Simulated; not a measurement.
# Re: energies, forces and stress near the listed structure, part 2 of 2

Aim: see how energy, forces, stress and gap of Re answer to random distortions, further strains and shifts, swapped elements, distortions that keep the symmetry, other functionals. Nothing is relaxed unless a step says so.

DFT PBEsol, scalar-relativistic, plane waves, PAW. Earlier steps stand in the parts before.

## Step 6: Random moves and strain, cell strained

The change: strain xx, yy, zz, yz, xz, xy = +2.1, +2.7, +4.8, +3.0, -0.7, -1.6 %; atoms moved by 0.03 Å root mean square, at most 0.03 Å.

input.yaml

```yaml
crystal:
  lattice:
    - [2.8231872155, -0.0456280502, -0.0206294094]
    - [-1.4511086585, 2.4830210778, 0.0821602513]
    - [-0.0333728817, 0.1342072989, 4.687010971]
  atoms:
    - { symbol: Re, position: [0.342826952, 0.6704080292, 0.2543298688] }
    - { symbol: Re, position: [0.657173048, 0.3295919708, 0.7456701312] }
basis:
  ecutwfc: 420
kpoints:
  mp_grid: { grid: [16, 16, 8] }
hamiltonian:
  xc: pbesol
scf:
  occupations: { method: gaussian, width: 0.1 }
output:
  forces: true
  stress: true
  eigenvalues: true
  populations: true
```

Command:

```console
dft run input.yaml --threads 1 --pin off --max-ram 1331MiB --backend cpu --events-out ev --progress --plain --runs-dir out
```

Standard output (excerpt; [...] marks lines left out):

```text
Warning: RAYON_NUM_THREADS=1 ignored (pool sized by the plan → 1); use --threads N
[...]
Pseudopotentials: kind: paw
Pseudopotential: Re, paw, valence charge 15, recommended cutoff 420 eV (normal), Re.paw
Functional definition: PBEsol
[...]
Crystal: 2 atoms, lattice volume = 32.517 Å³
Basis set: ecut = 420 eV, 641 PW (Γ), exchange–correlation on 40×40×64 points (8 copies of the dense FFT grid, shifted against one another)
Bands: 19, of which v1, the nominal top of the filled ones, is band 15 counted from 1 (14 counted from 0)
Symmetry: 2 space group operations
Space group: P-1 (ITA 2), of the structure as read, at distance tolerance 3.2e-5 Å
k-points: 1028 of 2048
[...]
SCF iter   1: F=—  HF=-21474.028906 eV  |F-HF|=—  |Δ(HF+E_count)|=         —  Δρ=7.72e-3  dr2=7.03e-3  ethr=1.77e-3  ⟨swp⟩=5.0  Hψ=82881  notcnv=0
[...]
SCF iter   6: F=-21474.030688 eV  HF=-21474.030688 eV  |F-HF|=5.89e-10  |Δ(HF+E_count)|=   1.01e-9  Δρ=1.86e-6  dr2=1.17e-9  ethr=1.47e-10  ⟨swp⟩=2.3  Hψ=64949  notcnv=0
[...]
SCF converged after 6 iterations
Free energy (F): -21474.030688 eV
[...]
E sigma→0 (E₀):  -21474.026399 eV
Entropy (-TS):   -0.008578 eV (-4.289 meV/atom)
Fermi energy:    21.197299 eV
[...]
--- Forces (eV/Å), atoms counted from 1 ---
  atom   1  Re    -0.14111663     0.02507314     0.10208434
  atom   2  Re     0.14111663    -0.02507314    -0.10208434
[...]
--- Stress (GPa, compression-positive) ---
      -29.260829       4.273622       1.976234
        4.273622     -31.277883      -6.649004
        1.976234      -6.649004     -38.042962
  P = ⅓ Tr σ = -32.8606 GPa (-328.606 kbar)
--- Band table (eV; the first three rows and the last of 1028) ---
  k-point 0: bands = ["-58.6914", "-58.6187", "-20.9629", "-20.2111", "-20.1502", "-20.1418", "-20.0532", "-20.0304", "11.9298", "15.1530", "19.4540", "19.4843", "20.2158", "20.2188", "20.7523", "21.3626", "21.4047", "21.7956", "24.0293"]
[...]
--- Löwdin populations: 2 sites ---
  site symbol       q [e]
     0     Re     14.8291
     1     Re     14.8291
  spilling = 0.011393 (of n_electrons = 30.000000)
```

It took 40 s on 1 thread of an Arm CPU, shared host; peak memory 0.69 GiB.

By site:

| atom | Löwdin electrons |
| --- | --- |
| Re1 | 14.83 |
| Re2 | 14.83 |

The Löwdin counts miss 0.34 of the 30 electrons, which the atomic orbitals do not span, so they are no charges.

Sizes of the forces (eV/Å): Re1 0.18, Re2 0.18.

## Step 7: Another functional, on a distorted cell: r2SCAN

Against the listed cell: strain xx, yy, zz, yz, xz, xy = -1.2, -1.2, +7.8, +0.0, +0.0, +0.0 %.

input.yaml

```yaml
crystal:
  lattice:
    - [2.7326224491, 0.0, 0.0]
    - [-1.3663112246, 2.3665204599, 0.0]
    - [0.0, 0.0, 4.8232761152]
  atoms:
    - { symbol: Re, position: [0.33333333, 0.66666667, 0.25] }
    - { symbol: Re, position: [0.66666667, 0.33333333, 0.75] }
basis:
  ecutwfc: 500
kpoints:
  mp_grid: { grid: [18, 18, 10] }
hamiltonian:
  xc: r2scan
scf:
  occupations: { method: gaussian, width: 0.1 }
output:
  forces: true
  stress: true
  eigenvalues: true
```

Command:

```console
dft run input.yaml --threads 1 --pin off --max-ram 1331MiB --backend cpu --events-out ev --progress --plain --runs-dir out
```

Standard output (excerpt; [...] marks lines left out):

```text
Warning: RAYON_NUM_THREADS=1 ignored (pool sized by the plan → 1); use --threads N
[...]
[... 1 set-up line as earlier in the session ...]
Pseudopotential: Re, paw, valence charge 15, recommended cutoff 500 eV (meta_gga), Re.paw
Functional definition: r2SCAN
[...]
Crystal: 2 atoms, lattice volume = 31.191 Å³
Basis set: ecut = 500 eV, 761 PW (Γ), exchange–correlation on 80×80×144 points (64 copies of the dense FFT grid, shifted against one another)
Bands: 19, of which v1, the nominal top of the filled ones, is band 15 counted from 1 (14 counted from 0)
[... 2 set-up lines as earlier in the session ...]
k-points: 222 of 3240
[...]
SCF iter   1: F=—  HF=-21761.277443 eV  |F-HF|=—  |Δ(HF+E_count)|=         —  Δρ=8.43e-3  dr2=9.70e-3  dr2_τ=1.42e-1  ethr=1.77e-3  ⟨swp⟩=5.4  Hψ=19848  notcnv=0
[...]
SCF iter   6: F=-21761.309099 eV  HF=-21761.309099 eV  |F-HF|=2.68e-9  |Δ(HF+E_count)|=   4.16e-8  Δρ=3.73e-6  dr2=2.16e-9  dr2_τ=9.55e-10  ethr=1.92e-10  ⟨swp⟩=2.3  Hψ=14498  notcnv=0
[...]
SCF converged after 6 iterations
Free energy (F): -21761.309099 eV
[...]
E sigma→0 (E₀):  -21761.304308 eV
Entropy (-TS):   -0.009581 eV (-4.791 meV/atom)
Fermi energy:    22.394124 eV
[...]
--- Forces (eV/Å), atoms counted from 1 ---
  atom   1  Re    -0.00000000     0.00000000     0.00000000
  atom   2  Re     0.00000000    -0.00000000     0.00000000
[...]
--- Stress (GPa, compression-positive) ---
       -5.796408       0.000000       0.000000
        0.000000      -5.796408       0.000000
        0.000000       0.000000     -40.561249
  P = ⅓ Tr σ = -17.3847 GPa (-173.847 kbar)
--- Band table (eV; the first three rows and the last of 222) ---
  k-point 0: bands = ["-59.5616", "-59.4908", "-21.2874", "-20.4146", "-20.2468", "-20.2468", "-20.1541", "-20.1541", "12.2642", "15.4716", "19.7009", "20.8837", "20.8837", "21.4475", "21.4475", "21.6851", "23.2746", "23.2746", "25.5894"]
[...]
```

It took 16 s on 1 thread of an Arm CPU, shared host; peak memory 0.45 GiB.

## Step 8: A change within the space group

What differs from the listed cell: strain xx, yy, zz, yz, xz, xy = +4.0, +4.0, -5.0, +0.0, +0.0, +0.0 %.

input.yaml

```yaml
crystal:
  lattice:
    - [2.8750925794, 0.0, 0.0]
    - [-1.4375462897, 2.489903212, 0.0]
    - [0.0, 0.0, 4.2485109897]
  atoms:
    - { symbol: Re, position: [0.33333333, 0.66666667, 0.25] }
    - { symbol: Re, position: [0.66666667, 0.33333333, 0.75] }
basis:
  ecutwfc: 420
kpoints:
  mp_grid: { grid: [18, 18, 10] }
hamiltonian:
  xc: pbesol
scf:
  occupations: { method: gaussian, width: 0.1 }
output:
  forces: true
  stress: true
  eigenvalues: true
```

Command:

```console
dft run input.yaml --threads 1 --pin off --max-ram 1331MiB --backend cpu --events-out ev --progress --plain --runs-dir out
```

Standard output (excerpt; [...] marks lines left out):

```text
Warning: RAYON_NUM_THREADS=1 ignored (pool sized by the plan → 1); use --threads N
[...]
[... 3 set-up lines as earlier in the session ...]
[...]
Crystal: 2 atoms, lattice volume = 30.414 Å³
Basis set: ecut = 420 eV, 579 PW (Γ), exchange–correlation on 40×40×60 points (8 copies of the dense FFT grid, shifted against one another)
Bands: 19, of which v1, the nominal top of the filled ones, is band 15 counted from 1 (14 counted from 0)
[... 2 set-up lines as earlier in the session ...]
k-points: 222 of 3240
[...]
SCF iter   1: F=—  HF=-21474.249990 eV  |F-HF|=—  |Δ(HF+E_count)|=         —  Δρ=8.00e-3  dr2=5.37e-3  ethr=1.77e-3  ⟨swp⟩=5.1  Hψ=18500  notcnv=0
[...]
SCF iter   6: F=-21474.252803 eV  HF=-21474.252803 eV  |F-HF|=4.58e-9  |Δ(HF+E_count)|=   9.21e-9  Δρ=1.06e-5  dr2=1.14e-8  ethr=3.33e-10  ⟨swp⟩=4.2  Hψ=13426  notcnv=0
[...]
SCF converged after 6 iterations
Free energy (F): -21474.252803 eV
[...]
E sigma→0 (E₀):  -21474.246935 eV
Entropy (-TS):   -0.011738 eV (-5.869 meV/atom)
Fermi energy:    22.890828 eV
[...]
--- Forces (eV/Å), atoms counted from 1 ---
  atom   1  Re    -0.00000000    -0.00000000     0.00000000
  atom   2  Re    -0.00000000     0.00000000     0.00000000
[...]
--- Stress (GPa, compression-positive) ---
      -22.636036       0.000000      -0.000000
        0.000000     -22.636036       0.000000
       -0.000000       0.000000       7.088218
  P = ⅓ Tr σ = -12.7280 GPa (-127.280 kbar)
--- Band table (eV; the first three rows and the last of 222) ---
  k-point 0: bands = ["-56.8474", "-56.6960", "-19.3352", "-18.4814", "-18.4814", "-18.2324", "-18.2324", "-17.9856", "13.2547", "16.5918", "21.2238", "21.2238", "22.2803", "22.2803", "22.3407", "22.3407", "22.4519", "24.4828", "26.1251"]
[...]
```

Run time: 6.3 s. Hardware: 1 thread of an Arm CPU, shared host; peak memory 0.37 GiB.

## Step 9: A distortion of lower symmetry

Against the listed cell: strain xx, yy, zz, yz, xz, xy = +5.0, +2.6, +1.4, -1.9, +0.0, +0.0 %; atoms moved by 0.15 Å root mean square, at most 0.15 Å.

input.yaml

```yaml
crystal:
  lattice:
    - [2.9030501301, 0.0, 0.0]
    - [-1.4515250651, 2.4562794962, -0.0457895617]
    - [0.0, -0.0855347852, 4.5360277598]
  atoms:
    - { symbol: Re, position: [0.3476815456, 0.6953631013, 0.2798040316] }
    - { symbol: Re, position: [0.6523184544, 0.3046368987, 0.7201959684] }
basis:
  ecutwfc: 420
kpoints:
  mp_grid: { grid: [14, 14, 8] }
hamiltonian:
  xc: pbesol
scf:
  occupations: { method: gaussian, width: 0.1 }
output:
  forces: true
  stress: true
  eigenvalues: true
```

Command:

```console
dft run input.yaml --threads 1 --pin off --max-ram 1331MiB --backend cpu --events-out ev --progress --plain --runs-dir out
```

Standard output (excerpt; [...] marks lines left out):

```text
Warning: RAYON_NUM_THREADS=1 ignored (pool sized by the plan → 1); use --threads N
[...]
[... 3 set-up lines as earlier in the session ...]
[...]
Crystal: 2 atoms, lattice volume = 32.334 Å³
Basis set: ecut = 420 eV, 617 PW (Γ), exchange–correlation on 40×40×64 points (8 copies of the dense FFT grid, shifted against one another)
Bands: 19, of which v1, the nominal top of the filled ones, is band 15 counted from 1 (14 counted from 0)
Symmetry: 4 space group operations
Space group: C2/m (ITA 12), of the structure as read, at distance tolerance 3.2e-5 Å
k-points: 429 of 1568
[...]
SCF iter   1: F=—  HF=-21473.884396 eV  |F-HF|=—  |Δ(HF+E_count)|=         —  Δρ=9.82e-3  dr2=1.68e-2  ethr=1.77e-3  ⟨swp⟩=5.2  Hψ=35510  notcnv=0
[...]
SCF iter   6: F=-21473.883034 eV  HF=-21473.883034 eV  |F-HF|=1.77e-8  |Δ(HF+E_count)|=   1.51e-7  Δρ=1.12e-5  dr2=3.54e-8  ethr=3.33e-10  ⟨swp⟩=5.7  Hψ=34021  notcnv=0
[...]
SCF converged after 6 iterations
Free energy (F): -21473.883034 eV
[...]
E sigma→0 (E₀):  -21473.878789 eV
Entropy (-TS):   -0.008490 eV (-4.245 meV/atom)
Fermi energy:    21.319468 eV
[...]
--- Forces (eV/Å), atoms counted from 1 ---
  atom   1  Re     0.00000000    -1.06433933    -1.87774409
  atom   2  Re    -0.00000000     1.06433933     1.87774409
[...]
--- Stress (GPa, compression-positive) ---
      -31.059157      -0.000000      -0.000000
       -0.000000     -18.660519      10.108953
       -0.000000      10.108943     -12.553182
  P = ⅓ Tr σ = -20.7576 GPa (-207.576 kbar)
--- Band table (eV; the first three rows and the last of 429) ---
  k-point 0: bands = ["-58.5157", "-58.3646", "-20.9601", "-20.1234", "-20.0632", "-19.9559", "-19.8886", "-19.6549", "12.0608", "15.1819", "19.4732", "19.4894", "19.7677", "19.8296", "20.7635", "21.5496", "22.2337", "22.6343", "23.8262"]
[...]
```

Wall time 13 s (1 thread of an Arm CPU, shared host); peak memory 0.46 GiB.

## Step 10: Summary of results

The summary covers parts 1 to 2.

| step | case | energy (meV/atom) | pressure (GPa) | largest force (eV/Å) | gap on the mesh (eV) |
| --- | --- | --- | --- | --- | --- |
| 3 | substitution of an element, cell strained: Re → Au | n/a | 52.7 | 0.00 | 0.00 |
| 4 | a distortion that keeps the symmetry | +0.0 | -4.7 | 0.00 | 0.00 |
| 5 | a random distortion, cell strained | +206.0* | 44.8 | 1.88 | 0.00 |
| 6 | random moves and strain, cell strained | +217.0* | -32.9 | 0.18 | 0.00 |
| 7 | another functional, on a distorted cell: r2SCAN | n/a | -17.4 | 0.00 | 0.00 |
| 8 | a change within the space group | +106.8 | -12.7 | 0.00 | 0.00 |
| 9 | a distortion of lower symmetry | +290.9* | -20.8 | 2.16 | 0.00 |

Energies are counted from step 4, with the smearing taken to zero; a star marks another k mesh, which can shift energies by itself, so starred rows don't rank against the others. Other atoms or functionals have another zero of energy (n/a). A gap of 0.00 means none on the mesh at this level.

**Reading.** Among the distorted cells of the listed formula and level the largest force, 2.16 eV/Å, comes in step 9, shared by 2 atoms. The pressure is 44.8 GPa in the smallest cell and -32.9 GPa in the largest; between them shape and moved atoms count too. The distorted cells of the listed formula and level show no gap on the mesh. Spin-orbit coupling is left out for Au, Re.
